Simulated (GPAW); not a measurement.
Runs of GPAW 26.7.0 on Co3Ir. It takes space group Pm-3m (No. 221, cubic). Conventional cell: a = 3.583 Å, b = 3.583 Å, c = 3.583 Å, α = 90.00°, β = 90.00°, γ = 90.00°. Ir (site symmetry m-3m) has 12 Co at 2.53 Å as nearest neighbours. Around Co (site symmetry 4/mmm) lie 4 Ir at 2.53 Å and 8 Co at 2.53 Å. The cell comes from a database or a generator and needn't be the stable form of this composition.

```csv
U,pressure (GPa),moment (μB)
Co d U = 2 eV,9.2,6.81
Co d U = 6 eV,32.1,7.08
Co d U = 3 eV,13.6,6.91
Co d U = 1 eV,(a),(b)
Co d U = 8 eV,44.2,7.48
```

Alike in all rows: task band structure; level PBEsol+U; potentials or basis PAW data sets generated in the run's folder for this functional, pw; spin collinear, ferromagnetic start; cell as given; k mesh 8 × 8 × 8; cutoff (eV) 600; smearing fermi-dirac 0.05 eV.

Task: Fill in the values left out.

Result: (a) 2.4; (b) 5.94.

Caveats: the U is typed as a test and isn't derived for this compound; the pressure on the cell as given is tens of GPa (some runs).

Run times: 5 timed runs behind this (PBEsol+U band structure; inputs of 4 atoms) took 4.9 to 7.3 min of wall time each (median 5.1 min), on one thread of Arm Neoverse V1. The hosts were shared with other jobs.
